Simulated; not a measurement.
# Ga: a stretch of c alone, part 2 of 3

How does Ga answer a stretch of c alone between -4 and +2 %? At each strain the rest of the cell is held and the atoms relax, within the symmetry that is left.

DFT PBEsol, scalar-relativistic, plane waves, PAW.

### 4 A further run, with the input changed

The input, input.yaml:

```yaml
crystal:
  lattice:
    - [2.2359791769, -3.7968255166, 0.0]
    - [2.2359791769, 3.7968255166, 0.0]
    - [0.0, 0.0, 4.4920572815]
  atoms:
    - { symbol: Ga, position: [0.655987321, 0.344012679, 0.4166400729] }
    - { symbol: Ga, position: [0.844012679, 0.155987321, 0.9166400729] }
    - { symbol: Ga, position: [0.344012679, 0.655987321, 0.5833599271] }
    - { symbol: Ga, position: [0.155987321, 0.844012679, 0.0833599271] }
basis:
  ecutwfc: 420
kpoints:
  mp_grid: { grid: [12, 12, 10] }
hamiltonian:
  xc: pbesol
scf:
  occupations: { method: gaussian, width: 0.1 }
  max_iter: 2
output:
  forces: true
  eigenvalues: true
  stress: true
```

Started as:

```sh
$ dft run input.yaml --threads 1 --pin off --max-ram 2560MiB --backend cpu --events-out ev --progress --plain --runs-dir out
```

What it wrote:

```text
Warning: RAYON_NUM_THREADS=1 ignored (pool sized by the plan → 1); use --threads N
Engine: dft, aarch64-unknown-linux-gnu
Pseudopotentials: kind: paw
Pseudopotential: Ga, paw, valence charge 13, recommended cutoff 420 eV (normal), Ga.paw
Functional definition: PBEsol
  exchange = pbesol_x
  correlation = pbesol_c
Crystal: 4 atoms, lattice volume = 76.272 Å³
Basis set: ecut = 420 eV, 1509 PW (Γ), exchange–correlation on 60×60×64 points (8 copies of the dense FFT grid, shifted against one another)
Bands: 32, of which v1, the nominal top of the filled ones, is band 26 counted from 1 (25 counted from 0)
Symmetry: 8 space group operations
Space group: Cmce (ITA 64), of the structure as read, at distance tolerance 4.2e-5 Å
k-points: 258 of 1440
Non-local potential: Ga, projectors of the file, l = 0: 2, l = 1: 2, l = 2: 3, l = 3: 1
PAW form: soft (Blöchl's): semilocal exchange-correlation on the pseudo side does not see the compensation charge
PAW frozen core: Ga, regenerated for the run's functional, and the local potential with it (the file was generated under x = pbe(κ = 0.804, μ = 0.2195149727645171), c = pbe(β = 0.06672455060314922))
PAW one-centre angular grid: Ga, 590 points (default); XC on 64 Gauss nodes
Initial density: superposition of atomic densities (neutral atoms: chi_scale 0, normalization atom), corrected by the library's trained network
Initial wavefunctions: pseudopotential atomic-orbital guess
Functional: x = pbesol(κ = 0.804, μ = 0.12345679012345678), c = pbesol(β = 0.046)
SCF iter   1: F=—  HF=-14972.815786 eV  |F-HF|=—  |Δ(HF+E_count)|=         —  Δρ=2.68e-3  dr2=3.83e-3  ethr=1.77e-3  ⟨swp⟩=4.1  Hψ=74529  notcnv=0
preconditioner: auto → Kerker (q_TF=auto, 2.560 Å⁻¹)  [metal: Δε(μ)=0.012 eV  Ē_g=16.164 eV  σ=0.100 eV  W_gap=0.07  n_scr=20 (ndim 8)  ℏωp=30.7 eV  f_vac=0.005  D(μ)=0.73/eV (n_scr^D=0)]
SCF iter   2: F=—  HF=-14972.814395 eV  |F-HF|=—  |Δ(HF+E_count)|=   1.39e-3  Δρ=9.01e-4  dr2=8.44e-4  ethr=7.36e-6  ⟨swp⟩=3.0  Hψ=47722  notcnv=0
Error: did not converge after 2 iterations: dr2 = 8.44e-4 (threshold 1.00e-7), under the density mixer `msr1`, which `scf.mixing.algorithm: auto` chose by the deck's other keys (type `scf.mixing.algorithm: msr1` to keep it); raise `scf.max_iter`, which need not help a stalled SCF, or adjust the mixing (`scf.mixing`) or, under a smearing, its width (`scf.occupations.width`, in either direction: another width is another result); this SCF holds its density and magnetisation to the symmetry operations that it keeps, and cannot end on a state that breaks one of them: if the state sought breaks one, re-run with `crystal.symmetry.detect: false`, without `crystal.symmetry.time_reversal: true`, on a non-collinear deck whose state breaks time reversal, with `crystal.symmetry.time_reversal: false` beside it (there exact exchange or a DFT+U term alone can polarise the run; a magnetic state wants starting moments), where the deck allows it (that run may end on another state, and need not converge either); this run sums exchange and correlation on more points than the dense box has (`basis.xc_grid`), where a deck that converges on the dense box may not converge: try another level (where the key is left out runs that use forces, runs that use the stress, dielectric runs by a finite field, finite-displacement phonons, runs of phonons.displacement_patterns under a GGA or a meta-GGA, phonons by method: dfpt, dielectric runs by the response, runs on support functions, runs on PAW files under a meta-GGA or a hybrid on one, runs at kind: all_electron or under a hybrid on a GGA, runs under a text's formulas of a gradient, and runs on PAW files that evaluate rPW86 or Becke's exchange or LYP's correlation can take a finer level, which can go by the root key accuracy; a number is taken as typed), or, where it is served, `1`, the dense box, on which forces and the stress change with where the atoms sit on the grid; a lower level also moves a field's Born charges, by the response (dielectric, § Limitations, in the input reference) or by a finite field; under a meta-GGA, try another mixer (`scf.mixing.algorithm: anderson` or `broyden`); mind that the stability of the state on which such a run converges can go unchecked at the default of `scf.lower_state_search`; see `basis.xc_grid`, Limitations — the other mixer that `auto` picks from is left to try (`scf.mixing.algorithm: broyden`); it can need more iterations, either can converge an SCF that the other leaves open, and the two can end on different states; the input reference at `scf.mixing.algorithm` says more, and from which start to try it
```

Run time: 19 s. Hardware: 1 thread of Arm Neoverse V2, shared host; peak memory 0.62 GiB.

Convergence of the two runs. The quantity is the density residual dr2, in eV.

```tsv
cycle	this run	step 3
1	0.00383	0.00256
2	8.4e-4	0.00114
3	-	2.0e-4
4	-	7.8e-5
5	-	2.6e-5
6	-	1.2e-6
7	-	1.0e-7
8	-	2.9e-8
```

### 5 What went wrong

After 2 cycles the loop was ended unconverged. The density residual dr2 fell from 0.00383 to 8.4e-4 eV (threshold 1.0e-7) and was still falling. Nothing that it prints is a result.

The suspect setting: scf.max_iter is 2. The run was allowed too few self-consistency cycles to reach its threshold.

The cure: delete scf.max_iter (the default then holds).

### 6 Reference cell for the strains

The input, input.yaml:

```yaml
crystal:
  lattice:
    - [4.4719583539, 0.0, 0.0]
    - [0.0, 7.5936510331, 0.0]
    - [0.0, 0.0, 4.4920572815]
  atoms:
    - { symbol: Ga, position: [0.5, 0.844012679, 0.4166400729] }
    - { symbol: Ga, position: [0.5, 0.655987321, 0.9166400729] }
    - { symbol: Ga, position: [0.5, 0.155987321, 0.5833599271] }
    - { symbol: Ga, position: [0.5, 0.344012679, 0.0833599271] }
    - { symbol: Ga, position: [0.0, 0.344012679, 0.4166400729] }
    - { symbol: Ga, position: [0.0, 0.155987321, 0.9166400729] }
    - { symbol: Ga, position: [0.0, 0.655987321, 0.5833599271] }
    - { symbol: Ga, position: [0.0, 0.844012679, 0.0833599271] }
basis:
  ecutwfc: 420
kpoints:
  mp_grid: { grid: [8, 6, 8] }
hamiltonian:
  xc: pbesol
scf:
  occupations: { method: gaussian, width: 0.1 }
output:
  forces: true
  stress: true
  eigenvalues: true
```

Started as:

```sh
$ dft run input.yaml --threads 1 --pin off --max-ram 2560MiB --backend cpu --events-out ev --progress --plain --runs-dir out
```

What it wrote (excerpt; [...] marks lines left out):

```text
Warning: RAYON_NUM_THREADS=1 ignored (pool sized by the plan → 1); use --threads N
[...]
Pseudopotentials: kind: paw
Pseudopotential: Ga, paw, valence charge 13, recommended cutoff 420 eV (normal), Ga.paw
Functional definition: PBEsol
[...]
Crystal: 8 atoms, lattice volume = 152.543 Å³
Basis set: ecut = 420 eV, 3009 PW (Γ), exchange–correlation on 60×108×64 points (8 copies of the dense FFT grid, shifted against one another)
[...]
  atom   5  Ga     0.00000000     0.04154140     0.00294851
  atom   6  Ga     0.00000000    -0.04154140     0.00294851
  atom   7  Ga    -0.00000000    -0.04154140    -0.00294851
  atom   8  Ga    -0.00000000     0.04154140    -0.00294851
[...]
--- Stress (GPa, compression-positive) ---
       -0.003608       0.000000      -0.000000
        0.000000      -0.184222       0.000000
       -0.000000       0.000000       0.116493
  P = ⅓ Tr σ = -0.0238 GPa (-0.238 kbar)
--- Band table (eV; the first three rows and the last of 100) ---
[...]
```

Run time: 54 s. Hardware: 1 thread of Arm Neoverse V2, shared host; peak memory 0.83 GiB.

### 7 Variant: xc_grid 1

input.yaml, as its differences from that of step 6:

```diff
@@ -16,2 +16,3 @@
   ecutwfc: 420
+  xc_grid: 1
 kpoints:
@@ -24,3 +25,3 @@
   forces: true
+  eigenvalues: true
   stress: true
-  eigenvalues: true
```

Started as:

```sh
$ dft run input.yaml --threads 1 --pin off --max-ram 2560MiB --backend cpu --events-out ev --progress --plain --runs-dir out
```

What it wrote (excerpt; [...] marks lines left out):

```text
Warning: RAYON_NUM_THREADS=1 ignored (pool sized by the plan → 1); use --threads N
[...]
Pseudopotentials: kind: paw
Pseudopotential: Ga, paw, valence charge 13, recommended cutoff 420 eV (normal), Ga.paw
Functional definition: PBEsol
[...]
Crystal: 8 atoms, lattice volume = 152.543 Å³
Basis set: ecut = 420 eV, 3009 PW (Γ)
Bands: 63, of which v1, the nominal top of the filled ones, is band 52 counted from 1 (51 counted from 0)
Symmetry: 16 space group operations
[...]
  atom   5  Ga     0.00000000     0.04153974     0.00294571
  atom   6  Ga     0.00000000    -0.04153974     0.00294571
  atom   7  Ga    -0.00000000    -0.04153974    -0.00294571
  atom   8  Ga    -0.00000000     0.04153974    -0.00294571
[...]
--- Stress (GPa, compression-positive) ---
       -0.003593       0.000000      -0.000000
        0.000000      -0.184234       0.000000
       -0.000000       0.000000       0.116471
  P = ⅓ Tr σ = -0.0238 GPa (-0.238 kbar)
--- Band table (eV; the first three rows and the last of 100) ---
[...]
```

Run time: 55 s. Hardware: 1 thread of Arm Neoverse V2, shared host; peak memory 0.82 GiB.

```tsv
run	ending	energy change	pressure (GPa)	gap (eV)	force (eV/Å)	cycles	time
step 6	converged	0	0.0	0.00	0.04	8	54 s
variant	converged	0.0 meV/atom	0.0	0.00	0.04	8	55 s
```

Changing the numerical grids leaves the energy as it was (0.0 meV/atom).

This 8-atom setting of the relaxed crystal is the reference for all strained cells.

### 8 The cell strained by -2.0 %

input.yaml, as its differences from that of step 6:

```diff
@@ -4,3 +4,3 @@
     - [0.0, 7.5936510331, 0.0]
-    - [0.0, 0.0, 4.4920572815]
+    - [0.0, 0.0, 4.4022161359]
   atoms:
@@ -26 +26,5 @@
   eigenvalues: true
+relax:
+  adjacent_minimum: "off"
+  f_tol: 0.008
+  max_steps: 40
```

Started as:

```sh
$ dft run input.yaml --threads 1 --pin off --max-ram 2560MiB --backend cpu --events-out ev --progress --plain --runs-dir out
```

What it wrote (excerpt; [...] marks lines left out):

```text
Warning: output.stress: scf.convergence.dr2_threshold = 6.4e-8 eV (the default of a walk held to its f_tol) is looser than the 8e-10 eV advised for a printed stress (1e-10 eV for each atom of the cell: 8). What an SCF threshold leaves in a stress goes as its square root, and in the free [...]
Warning: RAYON_NUM_THREADS=1 ignored (pool sized by the plan → 1); use --threads N
[...]
Pseudopotentials: kind: paw
Pseudopotential: Ga, paw, valence charge 13, recommended cutoff 420 eV (normal), Ga.paw
Functional definition: PBEsol
[...]
Crystal: 8 atoms, lattice volume = 149.493 Å³
[...]
  atoms:
    - { symbol: Ga, position: [0.5, 0.8450245463744349, 0.41675837030791874] }
    - { symbol: Ga, position: [0.5, 0.6549754536255651, 0.9167583703079187] }
    - { symbol: Ga, position: [0.5, 0.15497545362556508, 0.5832416296920812] }
    - { symbol: Ga, position: [0.5, 0.34502454637443486, 0.0832416296920812] }
    - { symbol: Ga, position: [1.7453835370924227e-36, 0.34502454637443486, 0.41675837030791874] }
    - { symbol: Ga, position: [2.7547619681820163e-36, 0.15497545362556508, 0.9167583703079187] }
    - { symbol: Ga, position: [-1.955670710236088e-36, 0.6549754536255651, 0.5832416296920812] }
    - { symbol: Ga, position: [-1.0514358657183268e-37, 0.8450245463744349, 0.0832416296920812] }
```

Wall time 2.2 min (1 thread of Arm Neoverse V2, shared host); peak memory 0.83 GiB.

Step by step:

```csv
step,energy from step 1 (eV/cell),largest force component (eV/Å)
1,0.0000,0.1164
2,-0.0035,0.0246
3,-0.0036,0.0005
```

Step 1 is the start.

### 9 Variant: mp_grid.grid [10, 8, 10], mp_grid.shift [0.5, 0.5, 0.5]

The input, input.yaml:

```yaml
crystal:
  lattice:
    - [4.4719583539, 0.0, 0.0]
    - [0.0, 7.5936510331, 0.0]
    - [0.0, 0.0, 4.4022161359]
  atoms:
    - { symbol: Ga, position: [0.5, 0.8450245464, 0.4167583703] }
    - { symbol: Ga, position: [0.5, 0.6549754536, 0.9167583703] }
    - { symbol: Ga, position: [0.5, 0.1549754536, 0.5832416297] }
    - { symbol: Ga, position: [0.5, 0.3450245464, 0.0832416297] }
    - { symbol: Ga, position: [0.0, 0.3450245464, 0.4167583703] }
    - { symbol: Ga, position: [0.0, 0.1549754536, 0.9167583703] }
    - { symbol: Ga, position: [0.0, 0.6549754536, 0.5832416297] }
    - { symbol: Ga, position: [0.0, 0.8450245464, 0.0832416297] }
basis:
  ecutwfc: 420
kpoints:
  mp_grid: { grid: [10, 8, 10], shift: [0.5, 0.5, 0.5] }
hamiltonian:
  xc: pbesol
scf:
  occupations: { method: gaussian, width: 0.1 }
output:
  forces: true
  eigenvalues: true
  stress: true
```

Started as:

```sh
$ dft run input.yaml --threads 1 --pin off --max-ram 2560MiB --backend cpu --events-out ev --progress --plain --runs-dir out
```

What it wrote (excerpt; [...] marks lines left out):

```text
Warning: RAYON_NUM_THREADS=1 ignored (pool sized by the plan → 1); use --threads N
[...]
Pseudopotentials: kind: paw
Pseudopotential: Ga, paw, valence charge 13, recommended cutoff 420 eV (normal), Ga.paw
Functional definition: PBEsol
[...]
Crystal: 8 atoms, lattice volume = 149.493 Å³
Basis set: ecut = 420 eV, 2965 PW (Γ), exchange–correlation on 60×108×60 points (8 copies of the dense FFT grid, shifted against one another)
[...]
  atom   5  Ga    -0.00000000    -0.01831494     0.00209604
  atom   6  Ga     0.00000000     0.01831494     0.00209604
  atom   7  Ga    -0.00000000     0.01831494    -0.00209604
  atom   8  Ga     0.00000000    -0.01831494    -0.00209604
[...]
--- Stress (GPa, compression-positive) ---
        0.663292       0.000000       0.000000
       -0.000000       0.853462       0.000000
        0.000000       0.000000       2.226797
  P = ⅓ Tr σ = 1.2479 GPa (12.479 kbar)
--- Band table (eV; the first three rows and the last of 100) ---
[...]
```

Wall time 44 s (1 thread of Arm Neoverse V2, shared host); peak memory 0.81 GiB.

```tsv
run	ending	energy change	pressure (GPa)	gap (eV)	force (eV/Å)	cycles	time
step 8	converged	0	1.3	0.00	0.00	-	2.2 min
variant	converged	-3.4 meV/atom	1.2	0.00	0.02	7	44 s
```

Changing the k-point mesh moves the energy by -3.4 meV/atom. Sampling errors of the energy have no fixed sign.

The cell is held at each strain. Atoms start from the nearest strain of the same sign that is done.

### 10 Strain +2.0 %

input.yaml, as its differences from that of step 8:

```diff
@@ -4,3 +4,3 @@
     - [0.0, 7.5936510331, 0.0]
-    - [0.0, 0.0, 4.4022161359]
+    - [0.0, 0.0, 4.5818984272]
   atoms:
```

Started as:

```sh
$ dft run input.yaml --threads 1 --pin off --max-ram 2560MiB --backend cpu --events-out ev --progress --plain --runs-dir out
```

What it wrote (excerpt; [...] marks lines left out):

```text
Warning: output.stress: scf.convergence.dr2_threshold = 6.4e-8 eV (the default of a walk held to its f_tol) is looser than the 8e-10 eV advised for a printed stress (1e-10 eV for each atom of the cell: 8). What an SCF threshold leaves in a stress goes as its square root, and in the free [...]
Warning: RAYON_NUM_THREADS=1 ignored (pool sized by the plan → 1); use --threads N
[...]
Pseudopotentials: kind: paw
Pseudopotential: Ga, paw, valence charge 13, recommended cutoff 420 eV (normal), Ga.paw
Functional definition: PBEsol
[...]
Crystal: 8 atoms, lattice volume = 155.594 Å³
[...]
    - { symbol: Ga, position: [0.49999999999999994, 0.6562144211627465, 0.91660544404779] }
    - { symbol: Ga, position: [0.49999999999999994, 0.15621442116274642, 0.5833945559522098] }
    - { symbol: Ga, position: [0.49999999999999994, 0.3437855788372535, 0.08339455595220983] }
    - { symbol: Ga, position: [2.4898001300209975e-35, 0.3437855788372535, 0.4166054440477901] }
    - { symbol: Ga, position: [-5.31605973707186e-35, 0.15621442116274642, 0.91660544404779] }
    - { symbol: Ga, position: [6.056270586537562e-36, 0.6562144211627465, 0.5833945559522098] }
    - { symbol: Ga, position: [3.2973028748926726e-35, 0.8437855788372535, 0.08339455595220983] }
```

It took 1.7 min on 1 thread of Arm Neoverse V2, shared host; peak memory 0.85 GiB.

Step by step:

```csv
step,energy from step 1 (eV/cell),largest force component (eV/Å)
1,0.0000,0.0291
2,-0.0002,0.0062
```

Step 1 is the start.

(Continued in part 3 of 3.)
